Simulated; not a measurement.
Program: an electronic-structure code.

input.yaml

```yaml
crystal:
  lattice:
    - [6.965, 0.0, 0.0]
    - [0.0, 6.965, 0.0]
    - [0.0, 0.0, 6.965]
  atoms:
    - { symbol: Sr, position: [-0.00058348, -0.0099009, 0.00078717] }
    - { symbol: Cl, position: [0.29033944, 0.19922459, 0.20980136] }
    - { symbol: Cl, position: [0.76793974, 0.72198357, 0.73225169] }
    - { symbol: Sr, position: [0.49942107, 0.49023362, 0.00070716] }
    - { symbol: Cl, position: [0.70735619, 0.78223534, 0.20868516] }
    - { symbol: Cl, position: [0.23143941, 0.25859969, 0.7330929] }
    - { symbol: Sr, position: [0.4993629, -0.00990231, 0.50073061] }
    - { symbol: Cl, position: [0.70800763, 0.1987204, 0.79214105] }
    - { symbol: Cl, position: [0.23096779, 0.72231928, 0.26922537] }
    - { symbol: Sr, position: [-0.00042732, 0.48962387, 0.50054692] }
    - { symbol: Cl, position: [0.2914904, 0.78229017, 0.79283051] }
    - { symbol: Cl, position: [0.76702986, 0.2585386, 0.26868524] }
    - { symbol: Li, position: [0.49929317, 0.99000797, 0.00090115] }
total_charge: 1
basis:
  ecutwfc: 420.0
kpoints:
  mp_grid: { grid: [2, 2, 2] }
hamiltonian:
  xc: pbe
scf:
  occupations: { method: fermi_dirac, width: 0.02 }
  lower_state_search: "off"
  max_iter: 5
neb:
  images: 3
  f_tol: 0.05
  max_iterations: 8
  order_check: false
  spring: 0.1
  optimiser: fire
  final_atoms:
    - { symbol: Sr, position: [-0.00957758, -3.366e-05, -0.00013443] }
    - { symbol: Cl, position: [0.22117518, 0.2693567, 0.26924012] }
    - { symbol: Cl, position: [0.70136614, 0.78934483, 0.7892477] }
    - { symbol: Sr, position: [0.49077321, 0.50023074, -0.00013553] }
    - { symbol: Cl, position: [0.7592384, 0.73138635, 0.26649929] }
    - { symbol: Cl, position: [0.28281704, 0.20795032, 0.79248969] }
    - { symbol: Sr, position: [0.49077023, -3.621e-05, 0.50013315] }
    - { symbol: Cl, position: [0.75923099, 0.26659317, 0.73129353] }
    - { symbol: Cl, position: [0.28282195, 0.79260122, 0.20784024] }
    - { symbol: Sr, position: [-0.01038451, 0.50130954, 0.50122104] }
    - { symbol: Cl, position: [0.22414567, 0.73162045, 0.73150796] }
    - { symbol: Cl, position: [0.69791539, 0.20773189, 0.20763202] }
    - { symbol: Li, position: [0.49019883, 1.00023649, 0.0001377] }
```

Launched with:

```bash
$ dft run input.yaml --threads 2 --pin off --max-ram 5120MiB --backend cpu --events-out ev --progress --plain --runs-dir out
```

Task: What happens when this is run?

Result: The calculation stopped without meeting its thresholds.

```
[...]
Error: did not converge after 5 iterations: dr2 = 3.09e-5 (threshold 1.00e-7), under the density mixer `msr1`, which `scf.mixing.algorithm: auto` chose by the deck's other keys (type `scf.mixing.algorithm: msr1` to keep it); raise `scf.max_iter`, which need not help a stalled SCF, or adjust the mixing (`scf.mixing`) or, under a smearing, its width (`scf.occupations.width`, in either direction: another width is another result); this run sums exchange and correlation on more points than the dense …
```

Cost: the PBE path search behind this (13 atoms in its input) lasted 2 s of wall time on 2 threads of AMD EPYC 9R14 (Zen 4), with a peak memory of 0.69 GiB. The host was shared with other jobs. The program was a development build.
